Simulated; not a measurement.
# C₂H₄GaNO: a spread of methods and bases, part 2 of 2

Gaussian basis; the settings change from run to run. Earlier steps stand in the parts before.

**7. r2SCAN0/def2-TZVPD**

Input file in.yaml:

```yaml
crystal:
  periodic: [false, false, false]
  atoms:
    - {symbol: O, position_ang: [-0.368745, 0.819047, 1.397554]}
    - {symbol: C, position_ang: [-0.202787, 0.159957, 0.183351]}
    - {symbol: Ga, position_ang: [1.679144, -0.141847, -0.315751]}
    - {symbol: C, position_ang: [-1.331530, -0.537121, -0.388243]}
    - {symbol: N, position_ang: [-1.177244, 0.578777, -0.937374]}
    - {symbol: H, position_ang: [-1.303766, 1.014286, 1.531465]}
    - {symbol: H, position_ang: [2.846779, 0.388428, 0.577882]}
    - {symbol: H, position_ang: [1.910541, -0.932447, -1.649895]}
    - {symbol: H, position_ang: [-2.052393, -1.349080, -0.398988]}
basis:
  gaussian: {orbitals: def2-TZVPD}
hamiltonian: {xc: {name: r2SCAN0}}
```

Run with:

```
dft run in.yaml --threads 4 --pin off --events-out ev --progress --plain --max-ram 10444MiB
```

What it wrote, cut to the lines that bear on the results:

```text
Functional definition: r2SCAN0
  name "r2SCAN0"
  cite "Bursch, Neugebauer, Ehlert & Grimme, J. Chem. Phys. 156, 134105 (2022) doi:10.1063/5.0086040"
  cite "Furness, Kaplan, Ning, Perdew & Sun, J. Phys. Chem. Lett. 11, 8208 (2020) doi:10.1021/acs.jpclett.0c02405"
  cite "Furness, Kaplan, Ning, Perdew & Sun, J. Phys. Chem. Lett. 11, 9248 (2020) doi:10.1021/acs.jpclett.0c03077"
  parent r2scan
[...]
1339 factors; their error is unknown
[...]
mean field -58048.42209753 eV, -2133.2401654507 hartree, gradient 2.4e-5 eV, S^2 0.000000; 0 other end points of the search recorded, 0 dependent functions left out
reference -58048.42211260 eV, -2133.2401660044 hartree; 31, 31 occupied and 210, 210 virtual orbitals, 1339 factors
Total energy: -58048.42211260 eV, -2133.2401660044 hartree
```

Run time: 6 s. Hardware: 4 threads of Arm Neoverse V1, shared host; peak memory 0.54 GiB.

**8. SVWN5/6-31G***

Set apart from the defaults: charge +1, multiplicity 2.

in.yaml, as its differences from that of step 7:

```diff
@@ -13,3 +13,6 @@
 basis:
-  gaussian: {orbitals: def2-TZVPD}
-hamiltonian: {xc: {name: r2SCAN0}}
+  gaussian: {orbitals: "6-31G*"}
+total_charge: 1
+magnetization: {spin_polarized: true, initial_magnetization: 1}
+hamiltonian: {xc: {name: SVWN5}}
+output: {forces: true}
```

Launched as before.

What it wrote, cut to the lines that bear on the results:

```text
Functional definition: SVWN5
  name "SVWN5"
  cite "Dirac, Proc. Camb. Phil. Soc. 26, 376 (1930) doi:10.1017/S0305004100016108"
  cite "Slater, Phys. Rev. 81, 385 (1951) doi:10.1103/PhysRev.81.385"
  cite "Vosko, Wilk & Nusair, Can. J. Phys. 58, 1200 (1980) doi:10.1139/p80-159"
[...]
1209 factors; their error is unknown
[...]
mean field -57906.27244847 eV, -2128.0162622001 hartree, gradient 4.0e-5 eV, S^2 0.751392; 4 other end points of the search recorded, 0 dependent functions left out
[...]
reference -57906.27249096 eV, -2128.0162637616 hartree; 31, 30 occupied and 72, 73 virtual orbitals, 1209 factors
Total energy: -57906.27249096 eV, -2128.0162637616 hartree
Atom 0 at    -0.368745     0.819047     1.397554 Å, force     1.252034    -1.390882    -1.916478 eV/Å
Atom 1 at    -0.202787     0.159957     0.183351 Å, force     1.751824     2.129733     2.608749 eV/Å
Atom 2 at     1.679144    -0.141847    -0.315751 Å, force     0.535974    -0.521609    -0.433058 eV/Å
Atom 3 at    -1.331530    -0.537121    -0.388243 Å, force    -1.821444     0.471265    -1.783908 eV/Å
Atom 4 at    -1.177244     0.578777    -0.937374 Å, force    -0.149936    -0.663082     0.694518 eV/Å
Atom 5 at    -1.303766     1.014286     1.531465 Å, force    -1.409791     0.582744     0.386769 eV/Å
Atom 6 at     2.846779     0.388428     0.577882 Å, force    -0.049365     0.194738     0.163374 eV/Å
Atom 7 at     1.910541    -0.932447    -1.649895 Å, force    -0.080118    -0.003673     0.078580 eV/Å
Atom 8 at    -2.052393    -1.349080    -0.398988 Å, force    -0.029178    -0.799233     0.201455 eV/Å
Dipole moment:    -0.873071    -0.276493     0.214092 e Å
```

Run time: 2.8 s. Hardware: 4 threads of Arm Neoverse V1, shared host.

Largest force 3.796 eV/Å, ⟨S²⟩ 0.751.

**9. wPBEh/6-31G***

Set apart from the defaults: atoms shaken by 0.03 Å.

Input file in.yaml:

```yaml
crystal:
  periodic: [false, false, false]
  atoms:
    - {symbol: O, position_ang: [-0.363991, 0.849435, 1.331542]}
    - {symbol: C, position_ang: [-0.231615, 0.166688, 0.146849]}
    - {symbol: Ga, position_ang: [1.642359, -0.116605, -0.336688]}
    - {symbol: C, position_ang: [-1.310343, -0.559254, -0.454176]}
    - {symbol: N, position_ang: [-1.144001, 0.578120, -0.987277]}
    - {symbol: H, position_ang: [-1.309574, 1.007385, 1.567950]}
    - {symbol: H, position_ang: [2.871497, 0.331285, 0.550689]}
    - {symbol: H, position_ang: [1.945016, -0.952839, -1.581780]}
    - {symbol: H, position_ang: [-2.028493, -1.317817, -0.385955]}
basis:
  gaussian: {orbitals: "6-31G*"}
hamiltonian: {xc: {name: wPBEh}}
output: {forces: true}
```

The command is unchanged.

What it wrote, cut to the lines that bear on the results:

```text
Functional definition: wPBEh
  name "wPBEh"
  cite "Heyd, Scuseria & Ernzerhof, J. Chem. Phys. 118, 8207 (2003) doi:10.1063/1.1564060"
  cite "Krukau, Vydrov, Izmaylov & Scuseria, J. Chem. Phys. 125, 224106 (2006) doi:10.1063/1.2404663"
  cite "Heyd & Scuseria, J. Chem. Phys. 120, 7274 (2004) doi:10.1063/1.1668634"
  cite "Ernzerhof & Perdew, J. Chem. Phys. 109, 3313 (1998) doi:10.1063/1.476928"
  cite "Perdew, Burke & Ernzerhof, Phys. Rev. Lett. 77, 3865 (1996) doi:10.1103/PhysRevLett.77.3865"
  parent pbe
[...]
991 factors; integrals over basis functions are off by at most 7.8e-4 eV
107 factors; integrals over basis functions are off by at most 2.3e-7 eV
[...]
mean field -58030.40518594 eV, -2132.5780561620 hartree, gradient 2.6e-5 eV, S^2 0.000000; 0 other end points of the search recorded, 0 dependent functions left out
[...]
reference -58030.40523440 eV, -2132.5780579426 hartree; 31, 31 occupied and 72, 72 virtual orbitals, 991 factors
Total energy: -58030.40523440 eV, -2132.5780579426 hartree
Atom 0 at    -0.363991     0.849435     1.331542 Å, force    -0.846241     0.382112     0.877475 eV/Å
Atom 1 at    -0.231615     0.166688     0.146849 Å, force     1.088199     0.046398    -0.099083 eV/Å
Atom 2 at     1.642359    -0.116605    -0.336688 Å, force     0.403085     0.041021     0.690595 eV/Å
Atom 3 at    -1.310343    -0.559254    -0.454176 Å, force     0.537319     1.403614     0.183892 eV/Å
Atom 4 at    -1.144001     0.578120    -0.987277 Å, force    -0.573429    -0.282059    -0.393286 eV/Å
Atom 5 at    -1.309574     1.007385     1.567950 Å, force     0.678656    -0.204401    -0.372979 eV/Å
Atom 6 at     2.871497     0.331285     0.550689 Å, force    -0.178783     0.120802    -0.023184 eV/Å
Atom 7 at     1.945016    -0.952839    -1.581780 Å, force    -0.000045    -0.303083    -0.656102 eV/Å
Atom 8 at    -2.028493    -1.317817    -0.385955 Å, force    -1.108761    -1.204402    -0.207328 eV/Å
Dipole moment:    -0.390150    -0.344879     0.156426 e Å
```

Wall time 1.9 s (4 threads of Arm Neoverse V1, shared host).

Largest force 1.650 eV/Å, dipole 2.61 D.

**10. r2SCAN50/cc-pVTZ**

This run has a grid of angular degree 11.

Input file in.yaml:

```yaml
crystal:
  periodic: [false, false, false]
  atoms:
    - {symbol: O, position_ang: [-0.368745, 0.819047, 1.397554]}
    - {symbol: C, position_ang: [-0.202787, 0.159957, 0.183351]}
    - {symbol: Ga, position_ang: [1.679144, -0.141847, -0.315751]}
    - {symbol: C, position_ang: [-1.331530, -0.537121, -0.388243]}
    - {symbol: N, position_ang: [-1.177244, 0.578777, -0.937374]}
    - {symbol: H, position_ang: [-1.303766, 1.014286, 1.531465]}
    - {symbol: H, position_ang: [2.846779, 0.388428, 0.577882]}
    - {symbol: H, position_ang: [1.910541, -0.932447, -1.649895]}
    - {symbol: H, position_ang: [-2.052393, -1.349080, -0.398988]}
basis:
  gaussian: {orbitals: cc-pVTZ, final_grid: {core_spheres: 5, valence_spheres: 4, degree: 11}}
hamiltonian: {xc: {name: r2SCAN50}}
output: {forces: true}
```

The command is unchanged.

What it wrote, cut to the lines that bear on the results:

```text
Functional definition: r2SCAN50
  name "r2SCAN50"
  cite "Bursch, Neugebauer, Ehlert & Grimme, J. Chem. Phys. 156, 134105 (2022) doi:10.1063/5.0086040"
  cite "Furness, Kaplan, Ning, Perdew & Sun, J. Phys. Chem. Lett. 11, 8208 (2020) doi:10.1021/acs.jpclett.0c02405"
  cite "Furness, Kaplan, Ning, Perdew & Sun, J. Phys. Chem. Lett. 11, 9248 (2020) doi:10.1021/acs.jpclett.0c03077"
  parent r2scan
[...]
1478 factors; their error is unknown
[...]
mean field -58047.74262549 eV, -2133.2151953137 hartree, gradient 5.7e-5 eV, S^2 0.000000; 0 other end points of the search recorded, 0 dependent functions left out
[...]
reference -58047.74263413 eV, -2133.2151956312 hartree; 31, 31 occupied and 188, 188 virtual orbitals, 1478 factors
Total energy: -58047.74263413 eV, -2133.2151956312 hartree
Atom 0 at    -0.368745     0.819047     1.397554 Å, force    -0.590324    -0.085861    -0.304984 eV/Å
Atom 1 at    -0.202787     0.159957     0.183351 Å, force    -0.355375     0.165492    -0.160755 eV/Å
Atom 2 at     1.679144    -0.141847    -0.315751 Å, force    -0.069856    -0.009016    -0.019164 eV/Å
Atom 3 at    -1.331530    -0.537121    -0.388243 Å, force     0.088817     0.759726    -0.220377 eV/Å
Atom 4 at    -1.177244     0.578777    -0.937374 Å, force     0.189971    -1.026661     0.809252 eV/Å
Atom 5 at    -1.303766     1.014286     1.531465 Å, force     0.668761    -0.139869    -0.140567 eV/Å
Atom 6 at     2.846779     0.388428     0.577882 Å, force    -0.145021    -0.067099    -0.116728 eV/Å
Atom 7 at     1.910541    -0.932447    -1.649895 Å, force    -0.033799     0.128362     0.208703 eV/Å
Atom 8 at    -2.052393    -1.349080    -0.398988 Å, force     0.246827     0.274927    -0.055379 eV/Å
Dipole moment:    -0.255814    -0.395861     0.122409 e Å
```

It took 3.8 s on 4 threads of Arm Neoverse V1, shared host; peak memory 0.63 GiB.

Largest force 1.321 eV/Å, dipole 2.34 D.

**11. The runs in one table**

| level | charge | multiplicity | geometry | functions | energy (eV) | time |
| --- | --- | --- | --- | --- | --- | --- |
| wPBEh/aug-cc-pVTZ | 0 | 1 | relaxed | 335 | -58041.178 | 11 s |
| B3LYP5/def2-SVP | 0 | 1 | shaken | 108 | -58033.176 | 4.7 s |
| r2SCAN0/def2-TZVPP | 0 | 1 | shaken | 228 | -58047.479 | 6.5 s |
| wB97/def2-SVPD | 1 | 2 | shaken | 153 | -58033.549 | 24 s |
| HSE06/pcseg-2 | 0 | 1 | relaxed | 219 | -58040.856 | 4.2 s |
| r2SCAN0/def2-TZVPD | 0 | 1 | relaxed | 241 | -58048.422 | 6 s |
| SVWN5/6-31G* | 1 | 2 | relaxed | 103 | -57906.272 | 2.8 s |
| wPBEh/6-31G* | 0 | 1 | shaken | 103 | -58030.405 | 1.9 s |
| r2SCAN50/cc-pVTZ | 0 | 1 | relaxed | 219 | -58047.743 | 3.8 s |

**12. Outcome**

This closing draws on all 2 parts.

```
                                         quantity                 value
                                             runs                     9
                                         quickest   wPBEh/6-31G*, 1.9 s
                                          slowest  wB97/def2-SVPD, 24 s
spread of total energies, same state and geometry                7.6 eV
                  dipole, same state and geometry        2.27 to 2.34 D
```

Run time spans a factor of 12, from wPBEh/6-31G* to wB97/def2-SVPD. The jobs differ in tasks and options as well as level. The totals spread over 8 eV; they can't be compared across methods or bases. At the PBE0-D4/def2-TZVP geometry and in the same state, the sound runs without point charges leave forces up to 1.32 eV/Å (r2SCAN50/cc-pVTZ), against 9.6 eV/Å where the atoms were moved. At that geometry and state the dipole changes by 3 % between the lowest and highest value.
